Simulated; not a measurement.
# Al2InN3: symmetry broken, then relaxed, part 3 of 3

This session takes Al2InN3 and sets out to disturb the structure and relax it again.

DFT PBEsol, scalar-relativistic, plane waves, PAW. Earlier steps stand in the parts before.

## (10) Single point of the disturbed structure

Input file input.yaml:

```yaml
crystal:
  lattice:
    - [4.6947907742, -2.5713158155, 0.1692945857]
    - [4.8870341876, 2.9056186104, 0.301924626]
    - [0.2514880063, 0.123090555, 5.1175283401]
  atoms:
    - { symbol: Al, position: [0.0428552831, 0.2870987767, 0.9929817719] }
    - { symbol: Al, position: [0.665746878, 0.9500128631, 1.0013845437] }
    - { symbol: Al, position: [1.0122393958, 0.6249292174, 0.4712217097] }
    - { symbol: Al, position: [0.3036512591, 0.0175051837, 0.4624475898] }
    - { symbol: In, position: [0.3232530059, 0.6478883787, 1.0396844967] }
    - { symbol: In, position: [0.6748517843, 0.3294260612, 0.5238663997] }
    - { symbol: "N", position: [0.056956637, 0.2979990838, 0.343349119] }
    - { symbol: "N", position: [0.6736768757, 1.0071078679, 0.3197159777] }
    - { symbol: "N", position: [0.9387884886, 0.7208568468, 0.8598319863] }
    - { symbol: "N", position: [0.347497741, 0.0203439781, 0.8712220549] }
    - { symbol: "N", position: [0.2824994016, 0.749386248, 0.4061393381] }
    - { symbol: "N", position: [0.6779832499, 0.3474454946, 0.8841549524] }
basis:
  ecutwfc: 420
kpoints:
  mp_grid: { grid: [6, 6, 4] }
hamiltonian:
  xc: pbesol
scf:
  occupations: { method: gaussian, width: 0.05 }
output:
  forces: true
  stress: true
  eigenvalues: true
```

Run with:

```console
> dft run input.yaml --threads 2 --pin off --max-ram 5120MiB --backend cpu --events-out ev --progress --plain --runs-dir out
```

What it wrote (excerpt; [...] marks lines left out):

```text
Warning: RAYON_NUM_THREADS=2 ignored (pool sized by the plan → 2); use --threads N
[...]
Pseudopotentials: kind: paw
Pseudopotential: Al, paw, valence charge 3, recommended cutoff 420 eV (normal), Al.paw
Pseudopotential: In, paw, valence charge 13, recommended cutoff 420 eV (normal), In.paw
Pseudopotential: N, paw, valence charge 5, recommended cutoff 420 eV (normal), N.paw
Functional definition: PBEsol
[...]
Crystal: 12 atoms, lattice volume = 133.725 Å³
[...]
  atom   5  In     0.68993200     1.16828454    -3.46918179
  atom   6  In    -1.94454162    -0.16705962    -4.40187625
  atom   7  N      2.80628402    10.03322012    -1.82788634
  atom   8  N     -1.43435017    -0.55705202     4.62300881
[...]
--- Stress (GPa, compression-positive) ---
       11.696521      -9.201455      -2.562774
       -9.201496      40.727495       1.355418
       -2.562764       1.355455      35.512262
  P = ⅓ Tr σ = 29.3121 GPa (293.121 kbar)
--- Band table (eV; the first three rows and the last of 76) ---
[...]
```

Wall time 18 s (2 threads of Arm Neoverse V2, shared host); peak memory 0.59 GiB.

## (11) Relaxing from there

Changes to input.yaml since step 10:

```diff
@@ -30 +30,6 @@
   eigenvalues: true
+relax:
+  adjacent_minimum: "off"
+  f_tol: 0.01
+  max_steps: 80
+  cell: { stress_tol: 0.1 }
```

Run with:

```console
> dft run input.yaml --threads 2 --pin off --max-ram 5120MiB --backend cpu --events-out ev --progress --plain --runs-dir out
```

What it wrote:

```text
Warning: RAYON_NUM_THREADS=2 ignored (pool sized by the plan → 2); use --threads N
[... 8 set-up lines as earlier in the session ...]
Crystal: 12 atoms, lattice volume = 133.725 Å³
Basis set: ecut = 420 eV, 2609 PW (Γ), exchange–correlation on 72×80×72 points (8 copies of the dense FFT grid, shifted against one another)
Bands: 46, of which v1, the nominal top of the filled ones, is band 34 counted from 1 (33 counted from 0)
[... 1 set-up line as earlier in the session ...]
Space group: P1 (ITA 1), of the structure as read, at distance tolerance 5.1e-5 Å
k-points: 76 of 144 (time reversal used)
[... 13 set-up lines as earlier in the session ...]
SCF iter   1: F=—  HF=-15423.060315 eV  |F-HF|=—  |Δ(HF+E_count)|=         —  Δρ=1.27e-2  dr2=2.27e-1  ethr=1.77e-3  ⟨swp⟩=6.5  Hψ=16642  notcnv=0  defer=130
preconditioner: auto → Resta (q_TF=auto, 2.437 Å⁻¹)  ε∞=4.5  [insulator: Δε(μ)=1.447 eV  Ē_g=14.216 eV  σ=0.050 eV  W_gap=1.00  n_scr=28 (ndim 8)  ℏωp=26.5 eV  f_vac=0.000  D(μ)=0.00/eV (n_scr^D=0)  ε∞_Penn≈4.5]
SCF iter   2: F=—  HF=-15423.006558 eV  |F-HF|=—  |Δ(HF+E_count)|=   5.38e-2  Δρ=4.59e-3  dr2=3.51e-2  ethr=3.35e-4  ⟨swp⟩=3.0  Hψ=5854  notcnv=0  defer=419
SCF iter   3: F=—  HF=-15422.997577 eV  |F-HF|=—  |Δ(HF+E_count)|=   8.98e-3  Δρ=8.64e-4  dr2=1.23e-3  ethr=5.16e-5  ⟨swp⟩=2.0  Hψ=4702  notcnv=0  defer=419
SCF iter   4: F=—  HF=-15422.997257 eV  |F-HF|=—  |Δ(HF+E_count)|=   3.20e-4  Δρ=1.25e-4  dr2=2.84e-5  ethr=1.81e-6  ⟨swp⟩=2.2  Hψ=4546  notcnv=0  defer=419
SCF iter   5: F=—  HF=-15422.997265 eV  |F-HF|=—  |Δ(HF+E_count)|=   8.12e-6  Δρ=3.92e-5  dr2=2.68e-6  ethr=4.17e-8  ⟨swp⟩=2.2  Hψ=4885  notcnv=0  defer=419
SCF iter   6: F=—  HF=-15422.997265 eV  |F-HF|=—  |Δ(HF+E_count)|=   2.87e-7  Δρ=8.00e-6  dr2=1.01e-7  ethr=3.93e-9  ⟨swp⟩=2.8  Hψ=5711  notcnv=0  defer=419
SCF iter   7: F=-15422.997265 eV  HF=-15422.997265 eV  |F-HF|=6.07e-9  |Δ(HF+E_count)|=   1.81e-8  Δρ=2.22e-6  dr2=9.99e-9  ethr=1.47e-10  ⟨swp⟩=11.2  Hψ=16253  notcnv=0
SCF 1 converged in 7 iterations: F = -15422.997265 eV  dr2 = 9.99e-9
relax step   1: F+E_penalty+E_count = -15422.99726502 eV  Δ(F+E_penalty+E_count) = +0.000e0 eV  max|allowed force component| = 1.003e1 eV/Å  Δτ_max = 0.0000 Å  P = +29.312 GPa  Ω = 133.725 Å³  (7 SCF iters, dr2 threshold 1.00e-7 eV, accepted)
Crystal: 12 atoms, lattice volume = 139.970 Å³
Basis set: ecut = 420 eV, 2733 PW (Γ), exchange–correlation on 72×80×72 points (8 copies of the dense FFT grid, shifted against one another)
[... 2 set-up lines as earlier in the session ...]
iter 1 solved again at ethr=1.22e-3 eV; its pass at ethr=3.10e-3 eV (dr2=8.28e-1 eV) is discarded
SCF iter   1: F=—  HF=-15428.630249 eV  |F-HF|=—  |Δ(HF+E_count)|=         —  Δρ=2.47e-2  dr2=8.29e-1  ethr=1.22e-3  ⟨swp⟩=1.8  Hψ=20227  notcnv=0
preconditioner: auto → Resta (q_TF=auto, 2.419 Å⁻¹)  ε∞=4.3  [insulator: Δε(μ)=1.617 eV  Ē_g=14.219 eV  σ=0.050 eV  W_gap=1.00  n_scr=28 (ndim 8)  ℏωp=25.9 eV  f_vac=0.000  D(μ)=0.00/eV (n_scr^D=0)  ε∞_Penn≈4.3]
SCF iter   2: F=—  HF=-15428.403910 eV  |F-HF|=—  |Δ(HF+E_count)|=   2.26e-1  Δρ=1.07e-2  dr2=1.61e-1  ethr=1.22e-3  ⟨swp⟩=3.0  Hψ=6561  notcnv=0
SCF iter   3: F=—  HF=-15428.354044 eV  |F-HF|=—  |Δ(HF+E_count)|=   4.99e-2  Δρ=1.65e-3  dr2=3.44e-3  ethr=2.36e-4  ⟨swp⟩=3.0  Hψ=6127  notcnv=0
SCF iter   4: F=—  HF=-15428.353475 eV  |F-HF|=—  |Δ(HF+E_count)|=   5.70e-4  Δρ=2.69e-4  dr2=1.15e-4  ethr=5.07e-6  ⟨swp⟩=2.3  Hψ=6082  notcnv=0
SCF iter   5: F=—  HF=-15428.353582 eV  |F-HF|=—  |Δ(HF+E_count)|=   1.08e-4  Δρ=5.82e-5  dr2=6.20e-6  ethr=1.69e-7  ⟨swp⟩=2.0  Hψ=6081  notcnv=0
SCF iter   6: F=-15428.353582 eV  HF=-15428.353582 eV  |F-HF|=1.91e-7  |Δ(HF+E_count)|=   1.04e-7  Δρ=1.55e-5  dr2=4.22e-7  ethr=1.76e-9  ⟨swp⟩=7.9  Hψ=16186  notcnv=0
SCF 2 converged in 6 iterations: F = -15428.353582 eV  dr2 = 4.22e-7
relax step   2: F+E_penalty+E_count = -15428.35358213 eV  Δ(F+E_penalty+E_count) = -5.356e0 eV  max|allowed force component| = 5.644e0 eV/Å  Δτ_max = 0.1548 Å  P = +10.171 GPa  Ω = 139.970 Å³  energy of the carried Pulay correction = -1.802e-2 eV  (6 SCF iters, dr2 threshold 1.20e-6 eV, accepted)
Crystal: 12 atoms, lattice volume = 140.868 Å³
Basis set: ecut = 420 eV, 2785 PW (Γ), exchange–correlation on 72×80×72 points (8 copies of the dense FFT grid, shifted against one another)
iter 1 solved again at ethr=1.78e-3 eV; its pass at ethr=3.10e-3 eV (dr2=1.21e0 eV) is discarded
SCF iter   1: F=—  HF=-15431.864968 eV  |F-HF|=—  |Δ(HF+E_count)|=         —  Δρ=2.85e-2  dr2=1.21e0  ethr=1.78e-3  ⟨swp⟩=2.2  Hψ=19933  notcnv=0
preconditioner: auto → Resta (q_TF=auto, 2.416 Å⁻¹)  ε∞=4.2  [insulator: Δε(μ)=2.288 eV  Ē_g=14.387 eV  σ=0.050 eV  W_gap=1.00  n_scr=26 (ndim 8)  ℏωp=25.8 eV  f_vac=0.000  D(μ)=0.00/eV (n_scr^D=0)  ε∞_Penn≈4.2]
SCF iter   2: F=—  HF=-15431.524907 eV  |F-HF|=—  |Δ(HF+E_count)|=   3.40e-1  Δρ=1.33e-2  dr2=2.74e-1  ethr=1.78e-3  ⟨swp⟩=3.0  Hψ=6539  notcnv=0  defer=8
SCF iter   3: F=—  HF=-15431.434149 eV  |F-HF|=—  |Δ(HF+E_count)|=   9.08e-2  Δρ=1.85e-3  dr2=4.75e-3  ethr=4.03e-4  ⟨swp⟩=3.1  Hψ=6136  notcnv=0  defer=8
SCF iter   4: F=—  HF=-15431.433241 eV  |F-HF|=—  |Δ(HF+E_count)|=   9.08e-4  Δρ=3.71e-4  dr2=2.44e-4  ethr=6.99e-6  ⟨swp⟩=2.1  Hψ=5952  notcnv=0  defer=8
SCF iter   5: F=—  HF=-15431.433594 eV  |F-HF|=—  |Δ(HF+E_count)|=   3.53e-4  Δρ=7.51e-5  dr2=1.23e-5  ethr=3.58e-7  ⟨swp⟩=2.0  Hψ=6074  notcnv=0  defer=8
SCF iter   6: F=-15431.433593 eV  HF=-15431.433593 eV  |F-HF|=6.45e-7  |Δ(HF+E_count)|=   8.08e-7  Δρ=2.20e-5  dr2=9.63e-7  ethr=1.76e-9  ⟨swp⟩=9.1  Hψ=17955  notcnv=0
SCF 3 converged in 6 iterations: F = -15431.433593 eV  dr2 = 9.63e-7
relax step   3: F+E_penalty+E_count = -15431.43359252 eV  Δ(F+E_penalty+E_count) = -3.080e0 eV  max|allowed force component| = 1.666e-1 eV/Å  Δτ_max = 0.1848 Å  P = +1.633 GPa  Ω = 140.868 Å³  energy of the carried Pulay correction = -2.055e-2 eV  (6 SCF iters, dr2 threshold 1.20e-6 eV, accepted)
[... 12 lines left out ...]
relax step   4: F+E_penalty+E_count = -15431.44647869 eV  Δ(F+E_penalty+E_count) = -1.289e-2 eV  max|allowed force component| = 2.062e-2 eV/Å  Δτ_max = 0.0226 Å  P = -0.776 GPa  Ω = 142.689 Å³  energy of the carried Pulay correction = -2.562e-2 eV  (6 SCF iters, dr2 threshold 1.20e-6 eV, accepted)
[... 13 lines left out ...]
relax step   5: F+E_penalty+E_count = -15431.44980269 eV  Δ(F+E_penalty+E_count) = -3.324e-3 eV  max|allowed force component| = 9.723e-3 eV/Å  Δτ_max = 0.0033 Å  P = +0.063 GPa  Ω = 142.052 Å³  energy of the carried Pulay correction = -2.385e-2 eV  (6 SCF iters, dr2 threshold 1.20e-6 eV, accepted)
[... 12 lines left out ...]
relax step   6: F+E_penalty+E_count = -15431.51023949 eV  Δ(F+E_penalty+E_count) = -6.044e-2 eV  max|allowed force component| = 9.698e-3 eV/Å  Δτ_max = 0.0000 Å  P = +0.631 GPa  Ω = 142.052 Å³  stress off target by 1.07e0 GPa  SCF on the basis re-selected at this cell (its energy is not comparable with the rows above)  (6 SCF iters)
[... 14 lines left out ...]
relax step   7: F+E_penalty+E_count = -15431.51096205 eV  Δ(F+E_penalty+E_count) = -7.226e-4 eV  max|allowed force component| = 3.345e-3 eV/Å  Δτ_max = 0.0028 Å  P = +0.026 GPa  Ω = 142.528 Å³  energy of the carried Pulay correction = -1.430e-3 eV  (6 SCF iters, dr2 threshold 1.20e-6 eV, accepted)
iter 1 solved again at ethr=7.18e-8 eV; its pass at ethr=3.10e-3 eV (dr2=4.88e-5 eV) is discarded
SCF iter   1: F=—  HF=-15431.512052 eV  |F-HF|=—  |Δ(HF+E_count)|=         —  Δρ=2.63e-5  dr2=1.20e-7  ethr=7.18e-8  ⟨swp⟩=3.3  Hψ=26215  notcnv=0
preconditioner: auto → Resta (q_TF=auto, 2.412 Å⁻¹)  ε∞=4.2  [insulator: Δε(μ)=2.246 eV  Ē_g=14.288 eV  σ=0.050 eV  W_gap=1.00  n_scr=26 (ndim 8)  ℏωp=25.6 eV  f_vac=0.000  D(μ)=0.00/eV (n_scr^D=0)  ε∞_Penn≈4.2]
SCF iter   2: F=—  HF=-15431.512419 eV  |F-HF|=—  |Δ(HF+E_count)|=   3.67e-4  Δρ=1.36e-5  dr2=2.86e-8  ethr=1.77e-10  ⟨swp⟩=2.0  Hψ=6080  notcnv=0
SCF iter   3: F=—  HF=-15431.512419 eV  |F-HF|=—  |Δ(HF+E_count)|=   1.22e-7  Δρ=2.02e-6  dr2=1.54e-9  ethr=4.21e-11  ⟨swp⟩=2.0  Hψ=5789  notcnv=0
iter 4 did not close the SCF: its close was put off for the readings that it lacked (scf_convergence_deferred on its scf_iter line)
SCF iter   4: F=-15431.512419 eV  HF=-15431.512419 eV  |F-HF|=8.00e-11  |Δ(HF+E_count)|=   1.88e-9  Δρ=4.44e-7  dr2=6.42e-11  ethr=2.27e-12  ⟨swp⟩=2.1  Hψ=4832  notcnv=0
iter 5 did not close the SCF: its close was put off for the readings that it lacked (scf_convergence_deferred on its scf_iter line)
SCF iter   5: F=-15431.512419 eV  HF=-15431.512419 eV  |F-HF|=0.00e0  |Δ(HF+E_count)|=  8.73e-11  Δρ=1.07e-7  dr2=6.52e-12  ethr=1.00e-12  ⟨swp⟩=1.0  Hψ=3496  notcnv=0
iter 6 did not close the SCF: its close was put off for the readings that it lacked (scf_convergence_deferred on its scf_iter line)
SCF iter   6: F=-15431.512419 eV  HF=-15431.512419 eV  |F-HF|=1.82e-12  |Δ(HF+E_count)|=  3.64e-12  Δρ=2.23e-8  dr2=3.84e-13  ethr=1.00e-12  ⟨swp⟩=1.0  Hψ=3496  notcnv=0
iter 7 did not close the SCF: its close was put off for the readings that it lacked (scf_convergence_deferred on its scf_iter line)
SCF iter   7: F=-15431.512419 eV  HF=-15431.512419 eV  |F-HF|=3.64e-12  |Δ(HF+E_count)|=    0.00e0  Δρ=3.00e-9  dr2=8.17e-15  ethr=1.00e-12  ⟨swp⟩=1.0  Hψ=3496  notcnv=0
SCF iter   8: F=-15431.512419 eV  HF=-15431.512419 eV  |F-HF|=5.46e-12  |Δ(HF+E_count)|=  3.64e-12  Δρ=1.21e-9  dr2=9.52e-16  ethr=1.00e-12  ⟨swp⟩=1.3  Hψ=7726  notcnv=0
SCF 8 converged in 8 iterations: F = -15431.512419 eV  dr2 = 9.52e-16
relax step   8: F+E_penalty+E_count = -15431.51241879 eV  Δ(F+E_penalty+E_count) = -1.457e-3 eV  max|allowed force component| = 3.328e-3 eV/Å  Δτ_max = 0.0000 Å  P = +0.029 GPa  Ω = 142.528 Å³  stress off target by 7.44e-2 GPa  SCF on the basis re-selected at this cell (its energy is not comparable with the rows above)  (8 SCF iters)
basis re-selected at this cell: Δ(F+E_penalty+E_count) = -1.457e-3 eV, ΔP = +0.004 GPa vs the last step (what re-selecting the basis moved, of the pressure what is left beyond the Pulay correction that the steps carried, after the strain that the cell walked since its last selection, with what the two solves' SCF thresholds leave and, on support functions, any second-order correction that the steps lacked; it is no measure of the basis error at this ecutwfc). This SCF's stress stands 7.44e-2 GPa from its target on what of the cell is left free (relax.cell.stress_tol is 1.00e-1 GPa) and its largest allowed force component is 3.33e-3 eV/Å (relax.f_tol is 1.00e-2 eV/Å): within both
SCF converged after 8 iterations
Free energy (F): -15431.512419 eV
Harris-Foulkes:  -15431.512419 eV  (|F-HF|=5.46e-12)
Internal energy: -15431.512419 eV  (E = F + TS)
E sigma→0 (E₀):  -15431.512419 eV
Fermi energy:    9.214800 eV
--- Per-component energies (eV) ---
  E_band       = 52.088780
  E_kinetic    = 1381.451452
  E_local      = -3690.174011  (includes V_loc(G=0)·N_el)
  E_nonlocal   = 1054.975705
  E_hartree    = 1415.512623
  E_xc         = -946.626586
  E_vxc        = -779.312675  (∫ρ·V_xc dr)
  E_paw        = -10729.644562  (= ΣΔE_a)
  E_vpaw       = -745.877536  (= ΣTr[D̂ρ^β])
  E_aug_tail   = 0.000600  (compensation charges beyond the density's cutoff)
  E_ewald      = -3917.724594
  E_core_change = 0.716954  (= ΣΔE_core)
  E_smearing   = -0.000000  (= −TS)
  E_closure    = -0.000000  (closes the sum)
  Σ components = -15431.512419   (vs F -15431.512419, Δ=0.00e0)
--- Forces (eV/Å), atoms counted from 1 ---
  atom   1  Al    -0.00132900     0.00010465    -0.00040719
  atom   2  Al    -0.00094048     0.00020809    -0.00036593
  atom   3  Al     0.00136336     0.00037067     0.00112156
  atom   4  Al     0.00120255     0.00119562     0.00088612
  atom   5  In     0.00015145     0.00149025     0.00148818
  atom   6  In     0.00165507    -0.00073540     0.00124813
  atom   7  N     -0.00246199     0.00087275     0.00110526
  atom   8  N     -0.00215367     0.00011982    -0.00016972
  atom   9  N      0.00108424    -0.00234367     0.00016793
  atom  10  N      0.00159237    -0.00205440    -0.00021556
  atom  11  N     -0.00150780    -0.00126300    -0.00332894
  atom  12  N      0.00134389     0.00203463    -0.00154304
  max |Σ_I F_I| component: 1.32e-5 eV/Å
--- Stress (GPa, compression-positive) ---
        0.028589      -0.025114      -0.047246
       -0.025114       0.042198      -0.012751
       -0.047246      -0.012751       0.016407
  P = ⅓ Tr σ = 0.0291 GPa (0.291 kbar)
--- Band table (eV; the first three rows and the last of 76) ---
  k-point 0: bands = ["-6.7110", "-6.1014", "-5.7600", "-5.5535", "-5.5050", "-5.3705", "-4.6695", "-4.6084", "-4.5993", "-4.5330", "-4.4344", "-3.8361", "-3.4918", "-3.4562", "-3.1494", "-2.8966", "2.3306", "3.4375", "3.5474", "3.7913", "3.9519", "4.5646", "4.5861", "5.5527", "5.7238", "5.7343", "5.9232", "5.9305", "6.0337", "7.4586", "7.4695", "8.0291", "8.0333", "8.0917", "10.3379", "12.6204", "13.1956", "13.5500", "15.7842", "15.8371", "15.9446", "16.1895", "17.0520", "17.0707", "17.5428", "18.3017"]
  k-point 1: bands = ["-6.5394", "-6.0650", "-5.6804", "-5.5431", "-5.5098", "-5.4432", "-4.6449", "-4.6367", "-4.5920", "-4.5477", "-4.4564", "-4.0514", "-3.4706", "-3.4439", "-3.2033", "-3.1025", "3.0631", "3.3608", "3.3682", "3.8021", "3.8284", "3.9231", "3.9620", "5.4027", "5.4295", "6.2944", "6.4063", "6.6325", "6.9677", "7.1414", "7.5362", "7.6361", "7.9184", "7.9615", "11.2473", "12.7481", "13.8786", "14.0907", "15.4050", "15.5384", "15.6863", "15.8536", "16.0274", "16.2072", "17.2470", "17.3284"]
  k-point 2: bands = ["-6.1862", "-6.1860", "-5.5564", "-5.5562", "-5.5238", "-5.5235", "-4.6115", "-4.6113", "-4.5736", "-4.5735", "-4.4365", "-4.4363", "-3.4405", "-3.4402", "-3.2486", "-3.2482", "3.0736", "3.0744", "3.4774", "3.4781", "4.5186", "4.5188", "4.5510", "4.5512", "4.9314", "4.9315", "6.9302", "6.9318", "7.6273", "7.6275", "7.7005", "7.7007", "7.9325", "7.9331", "12.4700", "12.4704", "14.8316", "14.8322", "14.8466", "14.8484", "15.2651", "15.2660", "15.4202", "15.4219", "17.0505", "17.0511"]
  k-point 75: bands = ["-5.8986", "-5.8983", "-5.8560", "-5.8558", "-5.2218", "-5.2216", "-4.6004", "-4.6003", "-4.5973", "-4.5973", "-4.2219", "-4.2217", "-4.0172", "-4.0172", "-3.4686", "-3.4681", "2.6534", "2.6546", "3.7842", "3.7846", "4.2870", "4.2873", "6.2850", "6.2852", "6.3107", "6.3113", "6.4163", "6.4166", "6.9295", "6.9309", "7.1400", "7.1401", "7.4315", "7.4321", "12.7330", "12.7337", "13.6932", "13.6949", "13.9090", "13.9096", "15.3931", "15.3938", "16.8733", "16.8750", "17.2526", "17.2550"]
--- Relaxed structure (6 steps of the walk, 6 accepted, 2 SCFs on fresh bases) ---
  F+E_penalty+E_count = -15431.51241879 eV   max|allowed force component| = 3.328e-3 eV/Å   (the final SCF, on the basis selected at the relaxed cell)
  cell:  # Å, volume = 142.5279 Å³
    - [4.877695425505797, -2.8044623313709716, 0.0011567513381923744]
    - [4.878643541834734, 2.806101135742023, 0.0016370876455297223]
    - [0.0014655783714122572, 0.00042715734558035345, 5.207588593491025]
  atoms:
    - { symbol: Al, position: [0.007976040454618522, 0.3349983775835252, 0.9916782618273982] }
    - { symbol: Al, position: [0.6649843335120659, 0.9920174538717152, 0.9916821854505005] }
    - { symbol: Al, position: [0.9920221868717906, 0.6649789235310215, 0.4916672666472751] }
    - { symbol: Al, position: [0.3350029904248895, 0.007958463954249073, 0.4916728041085858] }
    - { symbol: In, position: [0.3221667840260412, 0.6777911366274836, 0.9871682393110955] }
    - { symbol: In, position: [0.6778194969210357, 0.32211747753003, 0.4871743511923218] }
    - { symbol: N, position: [0.035452360641864335, 0.33345280534576, 0.3561937145239376] }
    - { symbol: N, position: [0.6666536604917696, 0.9646477013239321, 0.3562185411195609] }
    - { symbol: N, position: [0.9645332107752256, 0.6666316004490951, 0.8562100070190353] }
    - { symbol: N, position: [0.33334944158296964, 0.03539958700446953, 0.8562080367090662] }
    - { symbol: N, position: [0.3000025640484826, 0.7000793116632729, 0.405075904934946] }
    - { symbol: N, position: [0.7000369302492473, 0.2999271611154454, 0.9050506270562766] }
```

Run time: 3.2 min. Hardware: 2 threads of Arm Neoverse V2, shared host; peak memory 0.65 GiB.

Step by step:

| step | E - E(step 1) (eV/cell) | largest force component (eV/Å) | pressure (GPa) | volume (Å³) |
| --- | --- | --- | --- | --- |
| 1 | 0.0000 | 10.0332 | 29.31 | 133.73 |
| 2 | -5.3563 | 5.6437 | 10.17 | 139.97 |
| 3 | -8.4363 | 0.1666 | 1.63 | 140.87 |
| 4 | -8.4492 | 0.0206 | -0.78 | 142.69 |
| 5 | -8.4525 | 0.0097 | 0.06 | 142.05 |
| 6 | -8.5130 | 0.0097 | 0.63 | 142.05 |
| 7 | -8.5137 | 0.0033 | 0.03 | 142.53 |
| 8 | -8.5152 | 0.0033 | 0.03 | 142.53 |

Step 1 is the start. Steps 6, 8 each repeat the geometry before them on a plane-wave basis chosen anew, so the energy can jump there without any move.

|  | before | after | change |
| --- | --- | --- | --- |
| a (Å) | 5.356 | 5.626 | +5.1 % |
| b (Å) | 5.694 | 5.628 | -1.2 % |
| c (Å) | 5.125 | 5.208 | +1.6 % |
| α (°) | 83.84 | 89.97 | +7.3 % |
| β (°) | 86.39 | 89.98 | +4.2 % |
| γ (°) | 59.40 | 59.80 | +0.7 % |
| volume (Å³/atom) | 11.14 | 11.88 | +6.6 % |
| shortest distance (Å) | 1.553 | 1.892 | +21.8 % |
| space group (0.01 Å) | P1 | Cmc2_1 | changed |

## (12) What came out

What follows sums up all 3 parts. Changes of volume or cell count from the first structure of part 1.

| quantity | value |
| --- | --- |
| cost of the disturbance (symmetry broken, then relaxed, step 4) | 418.2 meV/atom |
| end of the relaxation, from the reference (symmetry broken, then relaxed, step 4) | +0.0 meV/atom |
| final space group (symmetry broken, then relaxed, step 4) | Cmc2_1 (tolerance 0.05 Å; reference Cmc2_1) |
| volume change (symmetry broken, then relaxed, step 4) | +0.01 % |
| cost of the disturbance (symmetry broken, then relaxed, step 9) | 709.6 meV/atom |
| end of the relaxation, from the reference (symmetry broken, then relaxed, step 9) | +0.0 meV/atom |
| final space group (symmetry broken, then relaxed, step 9) | Cmc2_1 (tolerance 0.05 Å; reference Cmc2_1) |
| volume change (symmetry broken, then relaxed, step 9) | -0.01 % |
| step 3, run with ecutrho_ratio 4, chi_scale 0.0, n_extra_bands 16 (against step 2) | 0.0 meV/atom |
| step 6, run with ecutrho_ratio 6, total_charge 1 (against step 5) | converged, 8 SCF cycles; not a sound result |

**Reading.** Symmetry broken, then relaxed, step 4: the relaxation returns to the undisturbed structure, within 1.5 meV/atom: a sign of a true local minimum against this disturbance. Symmetry broken, then relaxed, step 9: the relaxation returns to the undisturbed structure, within 1.5 meV/atom: a sign of a true local minimum against this disturbance. Where forces pass 15 eV/Å atoms stand far too close, the PAW spheres overlap strongly and those numbers are rough.

In a charged cell the pressure and stress hold a term of the neutralising background, so they aren't those of the solid.
